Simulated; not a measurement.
# Mg3BiSb: band gap under strain, part 3 of 3

Plane waves, PAW. The steps go on from the part before.

## Step 8: -4.0 % shear in the xy plane: PBE

Space group P1 (No. 1), triclinic; conventional cell a = 4.537 Å, b = 4.617 Å, c = 7.322 Å, α = 90.0°, β = 90.0°, γ = 118.3°, 27.01 Å³ an atom. Around Mg lie 3 Sb at 3.06–3.20 Å and 3 Bi at 3.11–3.19 Å; around Mg lie 3 Sb at 2.84–2.85 Å and 1 Bi at 3.01 Å; around Mg lie 3 Bi at 2.88 Å and 1 Sb at 2.92 Å and 3 Mg at 3.29 Å; around Sb lie 7 Mg at 2.84–3.20 Å; around Bi lie 7 Mg at 2.88–3.19 Å.

input.yaml reads:

```yaml
crystal:
  lattice:
    - [4.6161112644, -0.0918606142, 0.0]
    - [-2.3876092576, 4.0435999287, 0.0]
    - [0.0, 0.0, 7.3220464635]
  atoms:
    - { symbol: Mg, position: [0.0029087813, -0.0009391509, 0.0045983488] }
    - { symbol: Mg, position: [0.3386607328, 0.6673463373, 0.3642106925] }
    - { symbol: Mg, position: [0.6596004844, 0.3330290713, 0.6270537962] }
    - { symbol: Sb, position: [0.6620055149, 0.3339346051, 0.2285174576] }
    - { symbol: Bi, position: [0.3368244865, 0.6666291372, 0.7756197051] }
kpoints:
  mp_grid: { grid: [6, 6, 4] }
  band_path:
    path:
      - [0.0, 0.0, 0.0]
      - [0.5, 0.0, 0.0]
      - [0.3333333333, 0.3333333333, 0.0]
      - [0.0, 0.0, 0.5]
      - [0.5, 0.0, 0.5]
      - [0.3333333333, 0.3333333333, 0.5]
      - [-0.013021, -0.015625, -0.007812]
      - [0.414062, 0.001302, 0.328125]
    npoints: 1
hamiltonian:
  xc: pbe
scf:
  occupations: { method: fermi_dirac, width: 0.02 }
  n_extra_bands: 5
output:
  forces: true
  stress: true
  eigenvalues: true
```

Command:

```
$ dft run input.yaml --threads 4 --pin off --max-ram 4608MiB --backend cpu --events-out ev --progress --plain --runs-dir out
```

What it wrote:

```text
Warning: RAYON_NUM_THREADS=4 ignored (pool sized by the plan → 4); use --threads N
scf.n_extra_bands = 5 over 30 filled bands (N_el = 60.0): the run solves 35 bands
Engine: dft, aarch64-unknown-linux-gnu
Pseudopotentials: kind: paw
Pseudopotential: Mg, paw, valence charge 10, recommended cutoff 420 eV (normal), Mg.paw
Pseudopotential: Sb, paw, valence charge 15, recommended cutoff 420 eV (normal), Sb.paw
Pseudopotential: Bi, paw, valence charge 15, recommended cutoff 420 eV (normal), Bi.paw
Functional definition: PBE
  parameter kappa = 0.804
  parameter beta = 0.06672455060314922
  exchange = pbe_x(kappa = kappa, mu = beta*pi^2/3)
  correlation = pbe_c(beta = beta)
Crystal: 5 atoms, lattice volume = 135.065 Å³
Basis set: ecut = 420 eV, 2641 PW (Γ), exchange–correlation on 64×64×100 points (8 copies of the dense FFT grid, shifted against one another)
Bands: 35, of which v1, the nominal top of the filled ones, is band 30 counted from 1 (29 counted from 0)
Symmetry: 1 space group operations
Space group: P1 (ITA 1), of the structure as read, at distance tolerance 5.1e-5 Å
k-points: 76 of 144 (time reversal used)
Non-local potential: Mg, projectors of the file, l = 0: 3, l = 1: 2, l = 2: 1
Non-local potential: Sb, projectors of the file, l = 0: 2, l = 1: 2, l = 2: 2, l = 3: 2
Non-local potential: Bi, projectors of the file, l = 0: 2, l = 1: 2, l = 2: 2, l = 3: 2
PAW form: soft (Blöchl's): semilocal exchange-correlation on the pseudo side does not see the compensation charge
PAW one-centre angular grid: Mg, 110 points (default); XC on 64 Gauss nodes
PAW one-centre angular grid: Sb, 590 points (default); XC on 64 Gauss nodes
PAW one-centre angular grid: Bi, 590 points (default); XC on 64 Gauss nodes
Initial density: superposition of atomic densities (neutral atoms: chi_scale 0, normalization atom), corrected by the library's trained network
Initial wavefunctions: pseudopotential atomic-orbital guess
Functional: x = pbe(κ = 0.804, μ = 0.2195149727645171), c = pbe(β = 0.06672455060314922)
SCF iter   1: F=—  HF=-24653.898640 eV  |F-HF|=—  |Δ(HF+E_count)|=         —  Δρ=1.59e-3  dr2=6.25e-3  ethr=1.77e-3  ⟨swp⟩=8.3  Hψ=12114  notcnv=0
preconditioner: auto → Resta (q_TF=auto, 2.383 Å⁻¹)  ε∞=4.4  [insulator: Δε(μ)=0.214 eV  Ē_g=6.940 eV  σ=0.020 eV  W_gap=0.54  n_scr=34 (ndim 8)  ℏωp=12.8 eV  f_vac=0.023  D(μ)=0.46/eV (n_scr^D=0)  ε∞_Penn≈4.4]
SCF iter   2: F=—  HF=-24653.897199 eV  |F-HF|=—  |Δ(HF+E_count)|=   1.44e-3  Δρ=1.04e-3  dr2=2.77e-3  ethr=1.04e-5  ⟨swp⟩=2.1  Hψ=4735  notcnv=0  defer=50
preconditioner: auto → Kerker (q_TF=auto, 2.383 Å⁻¹)  [metal: Δε(μ)=0.029 eV  Ē_g=6.945 eV  σ=0.020 eV  W_gap=0.32  n_scr=34 (ndim 8)  ℏωp=12.8 eV  f_vac=0.023  D(μ)=0.43/eV (n_scr^D=0)]
SCF iter   3: F=—  HF=-24653.897028 eV  |F-HF|=—  |Δ(HF+E_count)|=   1.72e-4  Δρ=2.72e-4  dr2=1.47e-4  ethr=4.61e-6  ⟨swp⟩=2.0  Hψ=3532  notcnv=0  defer=50
SCF iter   4: F=—  HF=-24653.896994 eV  |F-HF|=—  |Δ(HF+E_count)|=   3.40e-5  Δρ=1.46e-4  dr2=5.44e-5  ethr=2.45e-7  ⟨swp⟩=2.4  Hψ=4216  notcnv=0  defer=50
SCF iter   5: F=—  HF=-24653.896967 eV  |F-HF|=—  |Δ(HF+E_count)|=   2.65e-5  Δρ=4.92e-5  dr2=6.75e-6  ethr=9.06e-8  ⟨swp⟩=2.0  Hψ=3971  notcnv=0  defer=50
SCF iter   6: F=—  HF=-24653.896967 eV  |F-HF|=—  |Δ(HF+E_count)|=   2.62e-8  Δρ=1.71e-5  dr2=1.12e-6  ethr=1.12e-8  ⟨swp⟩=2.0  Hψ=3969  notcnv=0  defer=50
SCF iter   7: F=—  HF=-24653.896967 eV  |F-HF|=—  |Δ(HF+E_count)|=   2.73e-7  Δρ=1.03e-5  dr2=4.49e-7  ethr=1.86e-9  ⟨swp⟩=2.0  Hψ=3590  notcnv=0  defer=50
SCF iter   8: F=-24653.896967 eV  HF=-24653.896967 eV  |F-HF|=3.62e-8  |Δ(HF+E_count)|=   2.68e-8  Δρ=3.73e-6  dr2=6.59e-8  ethr=1.67e-10  ⟨swp⟩=7.2  Hψ=11848  notcnv=0
SCF 1 converged in 8 iterations: F = -24653.896967 eV  dr2 = 6.59e-8
NSCF: frozen V_eff on 8 k-points
SCF converged after 8 iterations
Free energy (F): -24653.896967 eV
Harris-Foulkes:  -24653.896967 eV  (|F-HF|=3.62e-8)
Internal energy: -24653.896491 eV  (E = F + TS)
E sigma→0 (E₀):  -24653.896729 eV
Entropy (-TS):   -0.000477 eV (-0.095 meV/atom)
Fermi energy:    7.587662 eV
--- Per-component energies (eV) ---
  E_band       = -1360.842330
  E_kinetic    = 739.011635
  E_local      = -8227.068356  (includes V_loc(G=0)·N_el)
  E_nonlocal   = 1207.192944
  E_hartree    = 3071.290441
  E_xc         = -375.940996
  E_vxc        = -352.187830  (∫ρ·V_xc dr)
  E_paw        = -16119.099771  (= ΣΔE_a)
  E_vpaw       = -870.381639  (= ΣTr[D̂ρ^β])
  E_aug_tail   = -0.000451  (compensation charges beyond the density's cutoff)
  E_ewald      = -4949.281935
  E_smearing   = -0.000477  (= −TS)
  E_closure    = -0.000000  (closes the sum)
  Σ components = -24653.896967   (vs F -24653.896967, Δ=0.00e0)
--- Forces (eV/Å), atoms counted from 1 ---
  atom   1  Mg    -0.00185186     0.00043925     0.02020194
  atom   2  Mg     0.00935786     0.00184406     0.01277818
  atom   3  Mg    -0.01035405    -0.00119909    -0.04773433
  atom   4  Sb     0.00447563    -0.00195776    -0.16253728
  atom   5  Bi    -0.00163040     0.00087368     0.17730481
  max |Σ_I F_I| component: 1.33e-5 eV/Å
--- Stress (GPa, compression-positive) ---
        1.095156       0.631635      -0.205891
        0.631635       1.161289       0.030673
       -0.205891       0.030673       0.805149
  P = ⅓ Tr σ = 1.0205 GPa (10.205 kbar)
--- Band table (eV; the first three rows and the last of 76) ---
  k-point 0: bands = ["-69.4851", "-68.8586", "-68.7827", "-36.2457", "-36.2370", "-36.2321", "-35.6156", "-35.6135", "-35.6098", "-35.5410", "-35.5369", "-35.5333", "-20.7787", "-20.7763", "-20.7706", "-20.7597", "-20.7534", "-14.5433", "-14.5401", "-14.5271", "-14.5067", "-14.4957", "-3.6063", "-1.9920", "2.6587", "6.3458", "6.5955", "7.1847", "7.3694", "7.5767", "8.0076", "8.5872", "10.4962", "10.7934", "11.4190"]
  k-point 1: bands = ["-69.4851", "-68.8586", "-68.7827", "-36.2457", "-36.2370", "-36.2321", "-35.6156", "-35.6135", "-35.6098", "-35.5410", "-35.5369", "-35.5333", "-20.7787", "-20.7763", "-20.7706", "-20.7597", "-20.7534", "-14.5433", "-14.5401", "-14.5271", "-14.5067", "-14.4957", "-3.5501", "-2.1322", "3.1446", "6.0412", "6.4313", "6.6666", "7.0975", "7.3131", "8.6533", "9.0992", "10.2904", "10.5451", "11.1986"]
  k-point 2: bands = ["-69.4851", "-68.8586", "-68.7827", "-36.2457", "-36.2370", "-36.2321", "-35.6156", "-35.6135", "-35.6098", "-35.5410", "-35.5369", "-35.5333", "-20.7787", "-20.7763", "-20.7706", "-20.7597", "-20.7534", "-14.5432", "-14.5401", "-14.5271", "-14.5067", "-14.4957", "-3.4844", "-2.2754", "4.2237", "4.5663", "6.5557", "6.7607", "6.9542", "7.2142", "8.9988", "9.1201", "10.1928", "10.4150", "11.0616"]
  k-point 75: bands = ["-69.4851", "-68.8586", "-68.7827", "-36.2457", "-36.2371", "-36.2322", "-35.6156", "-35.6136", "-35.6100", "-35.5411", "-35.5370", "-35.5333", "-20.7782", "-20.7760", "-20.7701", "-20.7599", "-20.7527", "-14.5432", "-14.5382", "-14.5233", "-14.5073", "-14.4924", "-2.9280", "-1.5499", "2.5770", "2.9863", "5.8295", "5.8589", "6.0781", "6.2369", "7.9676", "8.7319", "9.3877", "9.8410", "12.2511"]
```

It took 12 s on 4 threads of Arm Neoverse V1, shared host; peak memory 0.58 GiB.

At the PBE level the bands overlap by 0.13 eV: a metal or semimetal.

Levels at the named points, in eV from the top of band v (v: the last filled band by count, c: the next):

```
point    v−1      v     c   c+1
    Γ  -0.21  -0.01  0.42  1.00
    M  -2.12  -0.99  0.12  1.53
    K  -2.51  -2.48  0.23  3.90
    A  -0.63  -0.37  1.42  1.54
    L  -1.70  -1.49  0.32  1.13
    H  -1.05  -0.93  1.48  1.77
```

## Step 9: -4.0 % shear in the xy plane: r2SCAN

Edit input.yaml of step 8 so:

```diff
@@ -25,3 +25,3 @@
 hamiltonian:
-  xc: pbe
+  xc: r2scan
 scf:
@@ -33 +33,5 @@
   eigenvalues: true
+  write_density: true
+  write_potential: true
+  elf: true
+  volumetric_format: npy
```

Command:

```
$ dft run input.yaml --threads 4 --pin off --max-ram 4608MiB --backend cpu --events-out ev --progress --plain --runs-dir out
```

What it wrote, cut to the lines that bear on the results:

```text
Warning: RAYON_NUM_THREADS=4 ignored (pool sized by the plan → 4); use --threads N
scf.n_extra_bands = 5 over 30 filled bands (N_el = 60.0): the run solves 35 bands
[...]
[... 4 set-up lines as earlier in the session ...]
[...]
  atom   2  Mg     0.00025731     0.00090041     0.00289595
  atom   3  Mg    -0.00026407    -0.00007718     0.00463529
  atom   4  Sb     0.00038180    -0.00072342    -0.00472167
  atom   5  Bi     0.00009096     0.00038194    -0.00149993
[...]
--- Stress (GPa, compression-positive) ---
        0.023762       0.764993      -0.290558
        0.764993       0.058035       0.029818
       -0.290558       0.029818       0.012799
  P = ⅓ Tr σ = 0.0315 GPa (0.315 kbar)
--- Band table (eV; the first three rows and the last of 76) ---
[...]
```

Wall time 24 s (4 threads of Arm Neoverse V1, shared host); peak memory 0.85 GiB.

r2SCAN gives an indirect gap of 0.30 eV, from Γ to (0.41, 0.00, 0.33); the least direct gap is 1.02 eV.

Stress along x, y, z: 0.02, 0.06, 0.01 GPa (compression positive); off the diagonal xy, xz, yz: 0.76, -0.29, 0.03 GPa.

## Step 10: -4.0 % shear in the xy plane: HSE06

Edit input.yaml of step 9 so:

```diff
@@ -12,3 +12,3 @@
 kpoints:
-  mp_grid: { grid: [6, 6, 4] }
+  mp_grid: { grid: [6, 6, 2] }
   band_path:
@@ -25,3 +25,3 @@
 hamiltonian:
-  xc: r2scan
+  xc: hse06
 scf:
@@ -33,5 +33 @@
   eigenvalues: true
-  write_density: true
-  write_potential: true
-  elf: true
-  volumetric_format: npy
```

Command:

```
$ dft run input.yaml --threads 4 --pin off --max-ram 4608MiB --backend cpu --events-out ev --progress --plain --runs-dir out
```

What it wrote, cut to the lines that bear on the results:

```text
Warning: output.stress: scf.convergence.dr2_threshold = 1e-7 eV (the SCF's general default) is looser than the 5e-10 eV advised for a printed stress (1e-10 eV for each atom of the cell: 5). What an SCF threshold leaves in a stress goes as its square root, and in the free energy as the [...]
Warning: output.stress: scf.exx.energy_threshold = 1e-6 eV is looser than the 5e-8 eV advised for a stress under a hybrid functional (1e-8 eV for each atom of the cell: 5). Every SCF of the exchange loop can meet its threshold on dr2 while the loop round them stops early: no threshold on [...]
Warning: RAYON_NUM_THREADS=4 ignored (pool sized by the plan → 4); use --threads N
[...]
Free energy (F): -24663.228165 eV
Frozen-core exchange: fock
[...]
E sigma→0 (E₀):  -24663.228165 eV
Entropy (-TS):   -0.000000 eV (-0.000 meV/atom)
Fermi energy:    7.570636 eV
[...]
--- Forces (eV/Å), atoms counted from 1 ---
  atom   1  Mg    -0.00039121    -0.00040983    -0.00362421
  atom   2  Mg     0.00302913     0.00072131    -0.01023429
  atom   3  Mg    -0.00281742    -0.00021186     0.01779358
  atom   4  Sb     0.00243360     0.00018626    -0.06866207
  atom   5  Bi    -0.00224196    -0.00028607     0.06460678
[...]
--- Stress (GPa, compression-positive) ---
       -0.092526       0.730539      -0.293365
        0.730539      -0.055961       0.027974
       -0.293365       0.027974      -0.094392
  P = ⅓ Tr σ = -0.0810 GPa (-0.810 kbar)
--- Band table (eV; the first three rows and the last of 40) ---
[...]
```

Wall time 3.6 min (4 threads of Arm Neoverse V1, shared host); peak memory 3.3 GiB.

Gap with HSE06: 0.28 eV, valence top at Γ, conduction bottom at (0.41, 0.00, 0.33). Least direct gap: 0.96 eV.

## Step 11: Results

The summary covers parts 1 to 3. Changes of volume or cell count from the first structure of part 1.

Least gap in eV (negative: overlap), with the change from the unstrained cell in brackets:

```
                                   state  volume change (%)            PBE        r2SCAN         HSE06
                               no strain               +0.0          -0.02          0.42          0.41
+0.7 % biaxial strain in x and y, z held               +1.5  -0.06 (-0.04)  0.37 (-0.05)  0.35 (-0.06)
            -4.0 % shear in the xy plane               -0.0  -0.13 (-0.11)  0.30 (-0.12)  0.28 (-0.13)
```

The largest move of the HSE06 gap in the table is -0.128 eV, under -4.0 % shear in the xy plane. PBE and HSE06 differ by 0.43 eV on the unstrained gap, and by at most 0.01 eV on its change. Spin-orbit coupling is left out of the table, though the cell holds Bi (Z = 83); in an element this heavy it can shift bands and gaps by tenths of an eV.
